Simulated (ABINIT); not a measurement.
# InAg (Pm-3m) in ABINIT: a series of runs

One crystal, InAg, is run at these levels: PBEsol, r2SCAN; tasks: equation of state.

Everything below comes from runs of ABINIT 10.8.3 (patched build). Logs are shortened: lines on timing, memory, paths and dates and some standing lists are left out, and cuts for length are marked. The log counts tension as positive stress, the text compression.

## Step 1: The structure

It takes space group Pm-3m (No. 221, cubic). The conventional cell has a = 3.465 Å, b = 3.465 Å, c = 3.465 Å, α = 90.00°, β = 90.00°, γ = 90.00°. In (site symmetry m-3m) is surrounded by 8 Ag at 3.00 Å. Ag (site symmetry m-3m) has 8 In at 3.00 Å as nearest neighbours.

The cell comes from a database or a generator and needn't be the stable form of this composition.

## Step 2: Equation of state, PBEsol

The input, run.abi:

```
ndtset 7
getwfk -1
scalecart1 3*0.9795861087
scalecart2 3*0.9864848297
scalecart3 3*0.9932883884
scalecart4 3*1.0000000000
scalecart5 3*1.0066227096
scalecart6 3*1.0131594038
scalecart7 3*1.0196128224

pp_dirpath "./"
pseudos "In.GGA_PBE-JTH.xml, Ag.GGA_PBE-JTH.xml"

acell 3*1.0 Angstrom
rprim
     3.4647886600     0.0000000000     0.0000000000
     0.0000000000     3.4647886600     0.0000000000
     0.0000000000     0.0000000000     3.4647886600
ntypat 2
znucl 49 47
natom 2
typat 1 2
xred
     0.5000000000     0.5000000000     0.5000000000
     0.0000000000     0.0000000000     0.0000000000

ecut 22.0
pawecutdg 44.0
pawxcdev 0

kptopt 1
ngkpt 8 8 8
nshiftk 1
shiftk 0.0 0.0 0.0

ixc -116133

nband 16
occopt 3
tsmear 0.00183747

nstep 100
tolvrs 1.0e-9

iomode 3
prtwf 1
prtden 0
prteig 0
prtebands 0
```

Potentials or basis: JTH PAW PBE v2.0.

The run is started by

```sh
abinit run.abi > log 2>&1
```

run.abo:

```text
.Version 10.8.3 of ABINIT
 DATASET    1 : space group Pm -3 m (#221); Bravais cP (primitive cubic)
================================================================================
 Values of the parameters that define the memory need for DATASET  1.
     intxc =       0    ionmov =       0      iscf =      17    lmnmax =      18
     lnmax =       6     mgfft =      30  mpssoang =       3    mqgrid =    3001
     natom =       2  nloc_mem =       2    nspden =       1   nspinor =       1
    nsppol =       1      nsym =      48    n1xccc =       1    ntypat =       2
    occopt =       3   xclevel =       2
       mpw =        1320          nfft =       27000          nkpt =          35
 PAW method is used; the additional fine FFT grid is defined by:
   mgfftf=        40    nfftf =     64000
================================================================================
================================================================================
[... 71 lines left out ...]
 DATASET    7 : space group Pm -3 m (#221); Bravais cP (primitive cubic)
================================================================================
 Values of the parameters that define the memory need for DATASET  7.
     intxc =       0    ionmov =       0      iscf =      17    lmnmax =      18
     lnmax =       6     mgfft =      30  mpssoang =       3    mqgrid =    3001
     natom =       2  nloc_mem =       2    nspden =       1   nspinor =       1
    nsppol =       1      nsym =      48    n1xccc =       1    ntypat =       2
    occopt =       3   xclevel =       2
       mpw =        1480          nfft =       27000          nkpt =          35
 PAW method is used; the additional fine FFT grid is defined by:
   mgfftf=        40    nfftf =     64000
================================================================================
================================================================================

--------------------------------------------------------------------------------
------------- Echo of variables that govern the present computation ------------
--------------------------------------------------------------------------------
 -outvars: echo values of preprocessed input variables --------
            acell      1.8897261259E+00  1.8897261259E+00  1.8897261259E+00 Bohr
              amu      1.14820000E+02  1.07868200E+02
             ecut      2.20000000E+01 Hartree
           getwfk          -1
              ixc     -116133
           jdtset        1    2    3    4    5    6    7
         kptrlatt        8    0    0      0    8    0      0    0    8
          kptrlen1     5.13107333E+01
          kptrlen2     5.16720884E+01
          kptrlen3     5.20284589E+01
          kptrlen4     5.23800132E+01
          kptrlen5     5.27269108E+01
          kptrlen6     5.30693030E+01
          kptrlen7     5.34073331E+01
            natom           2
            nband          16
           ndtset           7
            ngfft          30      30      30
          ngfftdg          40      40      40
             nkpt          35
            nstep         100
             nsym          48
           ntypat           2
           occopt           3
        pawecutdg      4.40000000E+01 Hartree
         pawxcdev           0
           prtden           0
        prtebands           0
           prteig           0
            rprim1     3.3940588409E+00  0.0000000000E+00  0.0000000000E+00
                       0.0000000000E+00  3.3940588409E+00  0.0000000000E+00
                       0.0000000000E+00  0.0000000000E+00  3.3940588409E+00
            rprim2     3.4179614512E+00  0.0000000000E+00  0.0000000000E+00
                       0.0000000000E+00  3.4179614512E+00  0.0000000000E+00
                       0.0000000000E+00  0.0000000000E+00  3.4179614512E+00
            rprim3     3.4415343442E+00  0.0000000000E+00  0.0000000000E+00
                       0.0000000000E+00  3.4415343442E+00  0.0000000000E+00
                       0.0000000000E+00  0.0000000000E+00  3.4415343442E+00
            rprim4     3.4647886600E+00  0.0000000000E+00  0.0000000000E+00
                       0.0000000000E+00  3.4647886600E+00  0.0000000000E+00
                       0.0000000000E+00  0.0000000000E+00  3.4647886600E+00
            rprim5     3.4877349491E+00  0.0000000000E+00  0.0000000000E+00
                       0.0000000000E+00  3.4877349491E+00  0.0000000000E+00
                       0.0000000000E+00  0.0000000000E+00  3.4877349491E+00
            rprim6     3.5103832131E+00  0.0000000000E+00  0.0000000000E+00
                       0.0000000000E+00  3.5103832131E+00  0.0000000000E+00
                       0.0000000000E+00  0.0000000000E+00  3.5103832131E+00
            rprim7     3.5327429446E+00  0.0000000000E+00  0.0000000000E+00
                       0.0000000000E+00  3.5327429446E+00  0.0000000000E+00
                       0.0000000000E+00  0.0000000000E+00  3.5327429446E+00
          spgroup         221
           tolvrs      1.00000000E-09
           tsmear      1.83747000E-03 Hartree
            typat      1  2
           useylm           1
           xangst1     1.6970294205E+00  1.6970294205E+00  1.6970294205E+00
                       0.0000000000E+00  0.0000000000E+00  0.0000000000E+00
           xangst2     1.7089807256E+00  1.7089807256E+00  1.7089807256E+00
                       0.0000000000E+00  0.0000000000E+00  0.0000000000E+00
           xangst3     1.7207671721E+00  1.7207671721E+00  1.7207671721E+00
                       0.0000000000E+00  0.0000000000E+00  0.0000000000E+00
           xangst4     1.7323943300E+00  1.7323943300E+00  1.7323943300E+00
                       0.0000000000E+00  0.0000000000E+00  0.0000000000E+00
           xangst5     1.7438674746E+00  1.7438674746E+00  1.7438674746E+00
                       0.0000000000E+00  0.0000000000E+00  0.0000000000E+00
           xangst6     1.7551916065E+00  1.7551916065E+00  1.7551916065E+00
                       0.0000000000E+00  0.0000000000E+00  0.0000000000E+00
           xangst7     1.7663714723E+00  1.7663714723E+00  1.7663714723E+00
                       0.0000000000E+00  0.0000000000E+00  0.0000000000E+00
            xcart1     3.2069208323E+00  3.2069208323E+00  3.2069208323E+00
                       0.0000000000E+00  0.0000000000E+00  0.0000000000E+00
            xcart2     3.2295055258E+00  3.2295055258E+00  3.2295055258E+00
                       0.0000000000E+00  0.0000000000E+00  0.0000000000E+00
            xcart3     3.2517786818E+00  3.2517786818E+00  3.2517786818E+00
                       0.0000000000E+00  0.0000000000E+00  0.0000000000E+00
            xcart4     3.2737508258E+00  3.2737508258E+00  3.2737508258E+00
                       0.0000000000E+00  0.0000000000E+00  0.0000000000E+00
            xcart5     3.2954319268E+00  3.2954319268E+00  3.2954319268E+00
                       0.0000000000E+00  0.0000000000E+00  0.0000000000E+00
            xcart6     3.3168314348E+00  3.3168314348E+00  3.3168314348E+00
                       0.0000000000E+00  0.0000000000E+00  0.0000000000E+00
            xcart7     3.3379583193E+00  3.3379583193E+00  3.3379583193E+00
                       0.0000000000E+00  0.0000000000E+00  0.0000000000E+00
             xred      5.0000000000E-01  5.0000000000E-01  5.0000000000E-01
                       0.0000000000E+00  0.0000000000E+00  0.0000000000E+00
            znucl       49.00000   47.00000

================================================================================

 chkinp: Checking input parameters for consistency, jdtset=   1.

 chkinp: Checking input parameters for consistency, jdtset=   2.

 chkinp: Checking input parameters for consistency, jdtset=   3.

 chkinp: Checking input parameters for consistency, jdtset=   4.
[... 18 lines left out ...]
 Real(R)+Recip(G) space primitive vectors, cartesian coordinates (Bohr,Bohr^-1):
 R(1)=  6.4138417  0.0000000  0.0000000  G(1)=  0.1559128  0.0000000  0.0000000
 R(2)=  0.0000000  6.4138417  0.0000000  G(2)=  0.0000000  0.1559128  0.0000000
 R(3)=  0.0000000  0.0000000  6.4138417  G(3)=  0.0000000  0.0000000  0.1559128
 Unit cell volume ucvol=  2.6384854E+02 bohr^3
 Angles (23,13,12)=  9.00000000E+01  9.00000000E+01  9.00000000E+01 degrees

 Coarse grid specifications (used for wave-functions):

 getcut: wavevector=  0.0000  0.0000  0.0000  ngfft=  30  30  30
         ecut(hartree)=     22.000   => boxcut(ratio)=   2.21527

 getcut : COMMENT -
  Note that boxcut > 2.2 ; recall that boxcut=Gcut(box)/Gcut(sphere) = 2
  is sufficient for exact treatment of convolution.
  Such a large boxcut is a waste : you could raise ecut
  e.g. ecut=   26.990803 Hartrees makes boxcut=2

 Fine grid specifications (used for densities):

 getcut: wavevector=  0.0000  0.0000  0.0000  ngfft=  40  40  40
         ecut(hartree)=     44.000   => boxcut(ratio)=   2.08858

--- Pseudopotential description ------------------------------------------------
- pspini: atom type   1  psp file is ./In.GGA_PBE-JTH.xml
 Pseudopotential format is: paw10
 basis_size (lnmax)=  6 (lmn_size= 18), orbitals=   0   0   1   1   2   2
 Spheres core radius: rc_sph= 2.50644782
 Shapefunction is BESSEL type: shapef(r,l)=aa(1,l)*jl(q(1,l)*r)+aa(2,l)*jl(q(2,l)*r)
 Radius for shape functions =  1.40569481
 Compensation charge density is not taken into account in XC energy/potential

- pspini: atom type   2  psp file is ./Ag.GGA_PBE-JTH.xml
 Pseudopotential format is: paw10
 basis_size (lnmax)=  6 (lmn_size= 18), orbitals=   0   0   1   1   2   2
 Spheres core radius: rc_sph= 2.51516130
 Shapefunction is BESSEL type: shapef(r,l)=aa(1,l)*jl(q(1,l)*r)+aa(2,l)*jl(q(2,l)*r)
 Radius for shape functions =  2.20290272
 Compensation charge density is not taken into account in XC energy/potential

   1.58606674E+03                                ecore*ucvol(ha*bohr**3)
--------------------------------------------------------------------------------

================================================================================

--- !BeginCycle
iteration_state: {dtset: 1, }
solver: {iscf: 17, nstep: 100, nline: 4, wfoptalg: 10, }
tolerances: {tolvrs: 1.00E-09, }
...

     iter   Etot(hartree)      deltaE(h)  residm     nres2
 ETOT  1  -96.229022426432    -9.623E+01 1.704E-01 7.751E+00
 ETOT  2  -96.279435230825    -5.041E-02 4.504E-03 2.353E+00
 ETOT  3  -96.270383499592     9.052E-03 1.427E-03 1.375E-01
 ETOT  4  -96.270341728178     4.177E-05 6.590E-04 1.946E-02
 ETOT  5  -96.270305971318     3.576E-05 2.276E-04 7.098E-04
 ETOT  6  -96.270305521583     4.497E-07 2.664E-04 6.748E-05
 ETOT  7  -96.270305349657     1.719E-07 8.158E-05 3.055E-06
 ETOT  8  -96.270305344716     4.941E-09 1.372E-04 2.783E-08
 ETOT  9  -96.270305344699     1.677E-11 1.951E-04 1.916E-09
 ETOT 10  -96.270305344690     9.067E-12 1.280E-04 2.181E-11
[... 1192 lines left out ...]
 Cartesian components of stress tensor (hartree/bohr^3)
  sigma(1 1)=  1.82863708E-04  sigma(3 2)=  0.00000000E+00
  sigma(2 2)=  1.82863708E-04  sigma(3 1)=  0.00000000E+00
  sigma(3 3)=  1.82863708E-04  sigma(2 1)=  0.00000000E+00

-Cartesian components of stress tensor (GPa)         [Pressure= -5.3800E+00 GPa]
- sigma(1 1)=  5.38003605E+00  sigma(3 2)=  0.00000000E+00
- sigma(2 2)=  5.38003605E+00  sigma(3 1)=  0.00000000E+00
- sigma(3 3)=  5.38003605E+00  sigma(2 1)=  0.00000000E+00

== END DATASET(S) ==============================================================
================================================================================

 -outvars: echo values of variables after computation  --------
            acell      1.8897261259E+00  1.8897261259E+00  1.8897261259E+00 Bohr
           etotal1    -9.6270305345E+01
           etotal2    -9.6270500718E+01
           etotal3    -9.6270398414E+01
           etotal4    -9.6270036109E+01
           etotal5    -9.6269452295E+01
           etotal6    -9.6268678988E+01
           etotal7    -9.6267746119E+01
            fcart1    -0.0000000000E+00 -0.0000000000E+00 -0.0000000000E+00
                      -0.0000000000E+00 -0.0000000000E+00 -0.0000000000E+00
            fcart2    -0.0000000000E+00 -0.0000000000E+00 -0.0000000000E+00
                      -0.0000000000E+00 -0.0000000000E+00 -0.0000000000E+00
            fcart3    -0.0000000000E+00 -0.0000000000E+00 -0.0000000000E+00
                      -0.0000000000E+00 -0.0000000000E+00 -0.0000000000E+00
            fcart4    -0.0000000000E+00 -0.0000000000E+00 -0.0000000000E+00
                      -0.0000000000E+00 -0.0000000000E+00 -0.0000000000E+00
            fcart5    -0.0000000000E+00 -0.0000000000E+00 -0.0000000000E+00
                      -0.0000000000E+00 -0.0000000000E+00 -0.0000000000E+00
            fcart6    -0.0000000000E+00 -0.0000000000E+00 -0.0000000000E+00
                      -0.0000000000E+00 -0.0000000000E+00 -0.0000000000E+00
            fcart7    -0.0000000000E+00 -0.0000000000E+00 -0.0000000000E+00
                      -0.0000000000E+00 -0.0000000000E+00 -0.0000000000E+00
            rprim1     3.3940588409E+00  0.0000000000E+00  0.0000000000E+00
[... 30 lines left out ...]
           strten6     1.5635190336E-04  1.5635190336E-04  1.5635190336E-04
                       0.0000000000E+00  0.0000000000E+00  0.0000000000E+00
           strten7     1.8286370848E-04  1.8286370848E-04  1.8286370848E-04
                       0.0000000000E+00  0.0000000000E+00  0.0000000000E+00
           xangst1     1.6970294205E+00  1.6970294205E+00  1.6970294205E+00
                       0.0000000000E+00  0.0000000000E+00  0.0000000000E+00
           xangst2     1.7089807256E+00  1.7089807256E+00  1.7089807256E+00
                       0.0000000000E+00  0.0000000000E+00  0.0000000000E+00
           xangst3     1.7207671721E+00  1.7207671721E+00  1.7207671721E+00
                       0.0000000000E+00  0.0000000000E+00  0.0000000000E+00
           xangst4     1.7323943300E+00  1.7323943300E+00  1.7323943300E+00
                       0.0000000000E+00  0.0000000000E+00  0.0000000000E+00
           xangst5     1.7438674746E+00  1.7438674746E+00  1.7438674746E+00
                       0.0000000000E+00  0.0000000000E+00  0.0000000000E+00
           xangst6     1.7551916065E+00  1.7551916065E+00  1.7551916065E+00
                       0.0000000000E+00  0.0000000000E+00  0.0000000000E+00
           xangst7     1.7663714723E+00  1.7663714723E+00  1.7663714723E+00
                       0.0000000000E+00  0.0000000000E+00  0.0000000000E+00
             xred      5.0000000000E-01  5.0000000000E-01  5.0000000000E-01
                       0.0000000000E+00  0.0000000000E+00  0.0000000000E+00
 Calculation completed.
```

Wall time 2.3 min (1 thread of Intel Xeon Platinum 8488C (Sapphire Rapids), shared host); peak memory 0.15 GiB.

Results:

```yaml
Equilibrium_volume: 20.02 Å³/atom
Bulk_modulus: 74 GPa
Pressure_derivative_of_the_bulk_modulus: 6.3
```

Energy against volume, from the lowest point:
| volume (Å³/atom) | energy (meV/atom) |
| --- | --- |
| 19.549 | 2.66 |
| 19.965 | 0.00 |
| 20.381 | 1.39 |
| 20.797 | 6.32 |
| 21.213 | 14.26 |
| 21.629 | 24.79 |
| 22.045 | 37.48 |

Caveat: pressures at fixed basis lie under the slope of the energies; the PAW data sets were made with another functional, which shifts forces and pressure a little.

(Continued in part 2 of 2.)
